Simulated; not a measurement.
# C3H9GaGe: single points with varied inputs

How do the results and run time of C3H9GaGe respond when the settings are drawn wide?

Program: an electronic-structure code, Gaussian basis. Level of theory: the settings change from run to run. These are calculated values, not measurements.

**1. The geometry**

The geometry comes from an earlier relaxation with PBE0-D4 in a triple-zeta def2 set; it is a stationary point, not always the lowest conformer.

SMILES `[GaH2][C]1([GeH3])CC1`, 14 atoms, charge 0, spin multiplicity 1.

Atoms are counted from 1 here; the program's logs count them from 0.

Bond lengths: Ga1–C2 1.949 Å, Ga1–H6 1.570 Å, Ga1–H7 1.575 Å, C2–Ge3 1.937 Å, C2–C4 1.523 Å, C2–C5 1.523 Å, Ge3–H8 1.541 Å, Ge3–H9 1.545 Å, Ge3–H10 1.541 Å, C4–C5 1.481 Å, C4–H11 1.085 Å, C4–H12 1.085 Å, C5–H13 1.085 Å, C5–H14 1.085 Å. Angles: C2–Ga1–H6 122.3°, C2–Ga1–H7 116.3°, H6–Ga1–H7 121.4°, Ga1–C2–Ge3 119.0°, Ga1–C2–C4 116.1°, Ga1–C2–C5 116.1°, Ge3–C2–C4 116.5°, Ge3–C2–C5 116.5°, C4–C2–C5 58.2°, C2–Ge3–H8 110.9°, C2–Ge3–H9 108.9°, C2–Ge3–H10 110.9°, H8–Ge3–H9 108.8°, H8–Ge3–H10 108.4°, H9–Ge3–H10 108.8°, C2–C4–C5 60.9°, C2–C4–H11 117.7°, C2–C4–H12 118.6° and more.

Coordinates:

```
Ga   -1.3844    1.5133   -0.3418
C    -0.0887    0.0907   -0.0301
Ge    0.8940    0.0660    1.6392
C    -0.4165   -1.2626   -0.6469
C     0.6444   -0.4301   -1.2592
H    -1.6606    2.6421    0.7134
H    -2.1480    1.4734   -1.7193
H     1.7245    1.3528    1.8070
H     1.8496   -1.1481    1.6403
H    -0.0644   -0.0544    2.8395
H    -0.1150   -2.1517   -0.1024
H    -1.3524   -1.3762   -1.1844
H     0.4423    0.0322   -2.2199
H     1.6749   -0.7474   -1.1354
```

**2. wB97X-V/cc-pVTZ**

This run has unrestricted orbitals, a grid of angular degree 23, high accuracy.

The input, in.yaml:

```yaml
crystal:
  periodic: [false, false, false]
  atoms:
    - {symbol: Ga, position_ang: [-1.384366, 1.513349, -0.341850]}
    - {symbol: C, position_ang: [-0.088714, 0.090715, -0.030092]}
    - {symbol: Ge, position_ang: [0.894040, 0.065993, 1.639240]}
    - {symbol: C, position_ang: [-0.416492, -1.262595, -0.646899]}
    - {symbol: C, position_ang: [0.644440, -0.430126, -1.259155]}
    - {symbol: H, position_ang: [-1.660590, 2.642073, 0.713357]}
    - {symbol: H, position_ang: [-2.148009, 1.473423, -1.719320]}
    - {symbol: H, position_ang: [1.724542, 1.352815, 1.807005]}
    - {symbol: H, position_ang: [1.849583, -1.148067, 1.640297]}
    - {symbol: H, position_ang: [-0.064429, -0.054405, 2.839505]}
    - {symbol: H, position_ang: [-0.114960, -2.151724, -0.102409]}
    - {symbol: H, position_ang: [-1.352353, -1.376210, -1.184368]}
    - {symbol: H, position_ang: [0.442342, 0.032171, -2.219908]}
    - {symbol: H, position_ang: [1.674945, -0.747401, -1.135402]}
basis:
  gaussian: {orbitals: cc-pVTZ, final_grid: {core_spheres: 8, valence_spheres: 7, degree: 23}}
magnetization: {spin_polarized: true, initial_magnetization: 0}
hamiltonian: {xc: {name: wB97X-V}}
accuracy: high
```

Command:

```
$ dft run in.yaml --threads 2 --pin off --events-out ev --progress --plain --max-ram 32768MiB --backend cuda --devices 0, --max-vram 18GiB
```

Log:

```text
Functional definition: wB97X-V
  name "wB97X-V"
  cite "Mardirossian & Head-Gordon, Phys. Chem. Chem. Phys. 16, 9904 (2014) doi:10.1039/C3CP54374A"
  cite "Becke, J. Chem. Phys. 107, 8554 (1997) doi:10.1063/1.475007"
  cite "Vydrov & Van Voorhis, J. Chem. Phys. 133, 244103 (2010) doi:10.1063/1.3521275"
  parameter omega = 0.3/bohr
  parameter cx = 0.167
  parameter cx1 = 0.603
  parameter cx2 = 1.194
  parameter css0 = 0.556
  parameter css1 = -0.257
  parameter cos0 = 1.219
  parameter cos1 = -1.850
  parameter b = 6.0
  parameter c = 0.01
  exchange = spin_sum(e_x_unif_sr(omega)*poly(b97_u_x, 1 - cx, cx1, cx2)) + cx*exact_x_sr(omega) + exact_x_lr(omega)
  correlation = spin_sum(e_c_pw_same_spin*poly(b97_u_same, css0, css1))
      + integral(e_c_pw_opposite_spin*poly(b97_u_opposite, cos0, cos1)) + vv10(b, c)
5336 factors; integrals over basis functions are off by at most 1.0e-8 eV
648 factors; integrals over basis functions are off by at most 2.1e-9 eV
mean field evaluation 1: about -112139.8537 eV, gradient 3.4e1 eV
mean field evaluation 2: about -112140.5726 eV, gradient 3.2e1 eV
mean field evaluation 4: about -112144.7580 eV, gradient 1.2e0 eV
mean field evaluation 8: about -112144.8533 eV, gradient 4.7e-2 eV
mean field evaluation 16: about -112144.8533 eV, gradient 1.4e-4 eV
mean field -112144.85329386 eV, -4121.2473440375 hartree, gradient 7.3e-8 eV, S^2 0.000000; 0 other end points of the search recorded, 0 dependent functions left out
reference -112144.85329361 eV, -4121.2473440284 hartree; 45, 45 occupied and 257, 257 virtual orbitals, 5336 factors
Total energy: -112144.85329361 eV, -4121.2473440284 hartree
```

Wall time 39 s (1 × H100 (card shared with other runs) with 2 threads of AMD EPYC 7R13, shared host); peak host memory 1.4 GiB.

⟨S²⟩ 0.000.

**3. B2GP-PLYP/def2-mTZVPP**

Edit in.yaml of step 2 so:

```diff
@@ -18,5 +18,4 @@
 basis:
-  gaussian: {orbitals: cc-pVTZ, final_grid: {core_spheres: 8, valence_spheres: 7, degree: 23}}
-magnetization: {spin_polarized: true, initial_magnetization: 0}
-hamiltonian: {xc: {name: wB97X-V}}
-accuracy: high
+  gaussian: {orbitals: def2-mTZVPP}
+hamiltonian: {xc: {name: B2GP-PLYP}}
+output: {forces: true}
```

Command:

```
$ dft run in.yaml --threads 2 --pin off --events-out ev --progress --plain --max-ram 32768MiB --backend cpu
```

Log, shortened:

```text
Functional definition: B2GP-PLYP
  name "B2GP-PLYP"
  cite "Karton, Tarnopolsky, Lamère, Schatz & Martin, J. Phys. Chem. A 112, 12868 (2008) doi:10.1021/jp801805p"
  cite "Becke, Phys. Rev. A 38, 3098 (1988) doi:10.1103/PhysRevA.38.3098"
  cite "Lee, Yang & Parr, Phys. Rev. B 37, 785 (1988) doi:10.1103/PhysRevB.37.785"
[...]
1639 factors; integrals over basis functions are off by at most 1.2e-3 eV
[...]
mean field -112110.60906378 eV, -4119.9888917938 hartree, gradient 7.0e-6 eV, S^2 0.000000; 0 other end points of the search recorded, 0 dependent functions left out
21 core orbitals not correlated: weight in the atoms' cores, before any rotation towards them, 1.000 or more for the frozen orbitals, at most 0.000 for the correlated occupied ones
reference -112110.60921189 eV, -4119.9888972365 hartree; 24, 24 occupied and 129, 129 virtual orbitals, 1639 factors
[...]
Atom 4 at     0.644440    -0.430126    -1.259155 Å, force     0.245367     0.035609    -0.262627 eV/Å
Atom 5 at    -1.660590     2.642073     0.713357 Å, force     0.021035    -0.099361    -0.098654 eV/Å
Atom 6 at    -2.148009     1.473423    -1.719320 Å, force     0.067411     0.015829     0.138143 eV/Å
Atom 7 at     1.724542     1.352815     1.807005 Å, force    -0.106160    -0.168709    -0.017694 eV/Å
Atom 8 at     1.849583    -1.148067     1.640297 Å, force    -0.126907     0.164301     0.004238 eV/Å
Atom 9 at    -0.064429    -0.054405     2.839505 Å, force     0.127981     0.015783    -0.152997 eV/Å
Atom 10 at    -0.114960    -2.151724    -0.102409 Å, force    -0.038278     0.092848    -0.080889 eV/Å
Atom 11 at    -1.352353    -1.376210    -1.184368 Å, force     0.118754    -0.001934     0.056964 eV/Å
Atom 12 at     0.442342     0.032171    -2.219908 Å, force     0.031655    -0.071041     0.106426 eV/Å
Atom 13 at     1.674945    -0.747401    -1.135402 Å, force    -0.120996     0.028319    -0.032623 eV/Å
Dipole moment:     0.006120    -0.090584    -0.112572 e Å
```

Wall time 23 s (2 threads of AMD EPYC 7R13, shared host); peak memory 0.68 GiB.

Largest force 0.361 eV/Å, dipole 0.69 D.

**4. HSE06/def2-TZVP**

This run has unrestricted orbitals, D3(BJ) dispersion.

Edit in.yaml of step 3 so:

```diff
@@ -18,4 +18,5 @@
 basis:
-  gaussian: {orbitals: def2-mTZVPP}
-hamiltonian: {xc: {name: B2GP-PLYP}}
+  gaussian: {orbitals: def2-TZVP}
+magnetization: {spin_polarized: true, initial_magnetization: 0}
+hamiltonian: {xc: {name: HSE06}, dispersion: d3bj}
 output: {forces: true}
```

Launched as before.

Log, shortened:

```text
Functional definition: HSE06
  name "HSE06"
  cite "Heyd, Scuseria & Ernzerhof, J. Chem. Phys. 118, 8207 (2003) doi:10.1063/1.1564060"
  cite "Krukau, Vydrov, Izmaylov & Scuseria, J. Chem. Phys. 125, 224106 (2006) doi:10.1063/1.2404663"
  cite "Heyd & Scuseria, J. Chem. Phys. 120, 7274 (2004) doi:10.1063/1.1668634"
  cite "Ernzerhof & Perdew, J. Chem. Phys. 109, 3313 (1998) doi:10.1063/1.476928"
  cite "Perdew, Burke & Ernzerhof, Phys. Rev. Lett. 77, 3865 (1996) doi:10.1103/PhysRevLett.77.3865"
  parent pbe
[...]
  # The whole range is PBE's own exchange, as in plane waves. The composition of these papers is wPBEh.
[...]
1750 factors; their error is unknown
124 factors; integrals over basis functions are off by at most 2.9e-7 eV
[...]
Atom 4 at     0.644440    -0.430126    -1.259155 Å, force     0.011156    -0.003816    -0.014019 eV/Å
Atom 5 at    -1.660590     2.642073     0.713357 Å, force    -0.002810     0.008491     0.006580 eV/Å
Atom 6 at    -2.148009     1.473423    -1.719320 Å, force    -0.005932     0.000930    -0.009174 eV/Å
Atom 7 at     1.724542     1.352815     1.807005 Å, force     0.004585     0.005213     0.001976 eV/Å
Atom 8 at     1.849583    -1.148067     1.640297 Å, force     0.005053    -0.004999     0.002128 eV/Å
Atom 9 at    -0.064429    -0.054405     2.839505 Å, force    -0.003307    -0.000698     0.006360 eV/Å
Atom 10 at    -0.114960    -2.151724    -0.102409 Å, force     0.000649    -0.003477     0.001138 eV/Å
Atom 11 at    -1.352353    -1.376210    -1.184368 Å, force    -0.003406    -0.001248    -0.001091 eV/Å
Atom 12 at     0.442342     0.032171    -2.219908 Å, force    -0.000031     0.000717    -0.003777 eV/Å
Atom 13 at     1.674945    -0.747401    -1.135402 Å, force     0.004136    -0.000444    -0.000345 eV/Å
Dipole moment:     0.004919    -0.103682    -0.132446 e Å
```

It took 23 s on 2 threads of AMD EPYC 7R13, shared host; peak memory 1.4 GiB.

Largest force 0.018 eV/Å, dipole 0.81 D, ⟨S²⟩ 0.000.

**5. B97/def2-mTZVP**

Set apart from the defaults: charge +1, multiplicity 2.

Edit in.yaml of step 4 so:

```diff
@@ -18,5 +18,6 @@
 basis:
-  gaussian: {orbitals: def2-TZVP}
-magnetization: {spin_polarized: true, initial_magnetization: 0}
-hamiltonian: {xc: {name: HSE06}, dispersion: d3bj}
+  gaussian: {orbitals: def2-mTZVP}
+total_charge: 1
+magnetization: {spin_polarized: true, initial_magnetization: 1}
+hamiltonian: {xc: {name: B97}}
 output: {forces: true}
```

The command is unchanged.

Log, shortened:

```text
Functional definition: B97
  name "B97"
  cite "Becke, J. Chem. Phys. 107, 8554 (1997) doi:10.1063/1.475007"
[...]
      + integral(e_c_pw_opposite_spin*poly(b97_u_opposite, cos0, cos1, cos2))
1522 factors; integrals over basis functions are off by at most 9.5e-4 eV
[...]
mean field -112137.45989926 eV, -4120.9756417975 hartree, gradient 1.2e-5 eV, S^2 0.753726; 7 other end points of the search recorded, 0 dependent functions left out
[...]
reference -112137.45993201 eV, -4120.9756430009 hartree; 45, 44 occupied and 111, 112 virtual orbitals, 1522 factors
Total energy: -112137.45993201 eV, -4120.9756430009 hartree
Atom 0 at    -1.384366     1.513349    -0.341850 Å, force    -1.582156     2.098877     0.110915 eV/Å
Atom 1 at    -0.088714     0.090715    -0.030092 Å, force     1.454294    -2.541816    -0.934209 eV/Å
[...]
Atom 4 at     0.644440    -0.430126    -1.259155 Å, force    -0.051059     0.268660    -0.495893 eV/Å
Atom 5 at    -1.660590     2.642073     0.713357 Å, force     0.320931    -0.247309     0.220053 eV/Å
Atom 6 at    -2.148009     1.473423    -1.719320 Å, force     0.305943    -0.502868    -0.153193 eV/Å
Atom 7 at     1.724542     1.352815     1.807005 Å, force    -0.101122    -0.043453    -0.206303 eV/Å
Atom 8 at     1.849583    -1.148067     1.640297 Å, force    -0.177972    -0.145596    -0.507165 eV/Å
Atom 9 at    -0.064429    -0.054405     2.839505 Å, force    -0.084948    -0.030082    -0.216249 eV/Å
Atom 10 at    -0.114960    -2.151724    -0.102409 Å, force    -0.260003     0.004985     0.273170 eV/Å
Atom 11 at    -1.352353    -1.376210    -1.184368 Å, force    -0.025309    -0.091156    -0.138238 eV/Å
Atom 12 at     0.442342     0.032171    -2.219908 Å, force    -0.008271    -0.078511    -0.148731 eV/Å
Atom 13 at     1.674945    -0.747401    -1.135402 Å, force     0.165184     0.338956     0.028258 eV/Å
Dipole moment:    -0.102300    -0.219189    -0.475349 e Å
```

It took 48 s on 2 threads of AMD EPYC 7R13, shared host; peak memory 0.89 GiB.

Largest force 3.074 eV/Å, ⟨S²⟩ 0.754.

(Part 1 of 2 ends here.)
